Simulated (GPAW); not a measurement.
Wanted: an ASE script for a GPAW 26.7.0 run.

```yaml
Task: relaxation of cell and atoms
Functional: PBEsol
Potentials_or_basis: PAW data sets generated in the run's folder for this functional
Cutoff: 600 eV
Basis: pw
k_mesh: 8 × 8 × 4
Occupations: fermi-dirac, width 0.05 eV
Spin: no spin polarisation
Target_pressure: 20 GPa
Maxiter: 150
Optimizer: BFGS
Fmax: 0.02 eV/Å
Max_steps: 60
Target_pressure: 20 GPa
Convergence: density=1e-05 forces=0.0001
```

Crystal: MoPd.

```
CELL_PARAMETERS angstrom
2.79390 0.00000 0.00000
-1.39695 2.41958 0.00000
0.00000 0.00000 4.56637
ATOMIC_POSITIONS crystal
Pd 0.33333 0.66667 0.00000
Mo 0.66667 0.33333 0.50000
```

The cell comes from a database or a generator and needn't be the stable form of this composition.

One way to write it, as run:

run.py

```python
from ase import Atoms
from ase.filters import FrechetCellFilter
from ase.io import write
from ase.optimize import BFGS
from ase.units import GPa
from gpaw import GPAW, PW, setup_paths

setup_paths.insert(0, '.')

atoms = Atoms(['Pd', 'Mo'],
              cell=[[2.7938960766, 0.0, 0.0],
                    [-1.3969480383, 2.4195849779, 0.0],
                    [0.0, 0.0, 4.566371]],
              scaled_positions=[[0.3333333333, 0.6666666667, 0.0],
                                [0.6666666667, 0.3333333333, 0.5]],
              pbc=True)

calc = GPAW(mode=PW(600),
            xc='PBEsol',
            kpts={'size': (8, 8, 4), 'gamma': True},
            occupations={'name': 'fermi-dirac', 'width': 0.05},
            nbands=28,
            convergence={'density': 1e-05, 'forces': 0.0001},
            maxiter=150,
            txt='gpaw.txt')
atoms.calc = calc
opt = BFGS(FrechetCellFilter(atoms, scalar_pressure=20 * GPa), trajectory='relax.traj', logfile='-')
done = opt.run(fmax=0.02, steps=60)
calc.write('gs.gpw')
write('result.traj', atoms)
print('Converged:', done)
print('Cell:', atoms.cell.cellpar().round(4))
print('Volume:', round(atoms.get_volume(), 4))
print(atoms.get_scaled_positions().round(5))
```

Potentials or basis: PAW data sets generated in the run's folder for this functional, pw.

Launch:

```bash
$ gpaw-setup -f PBEsol Mo Pd
$ OMP_NUM_THREADS=1 python run.py
```

Results of the run:

The relaxed volume is 13.79 Å³/atom. The relaxed cell is a = 2.678 Å, b = 2.678 Å, c = 4.441 Å, α = 90.00°, β = 90.00°, γ = 120.00°, the space group after relaxing (to 0.05 Å) is P-6m2 (No. 187) and the energy change on relaxing (the enthalpy is what falls) is +32.1 meV/atom. The ionic steps are 6 and the pressure after relaxing is 20.0 GPa. The band gap on the k mesh is none (metal or under the smearing width).

Caveat: the real-space grid changes only in steps as the cell moves.

It took 93 s on 1 thread of Arm Neoverse V1, on a shared host, peak memory 0.24 GiB.
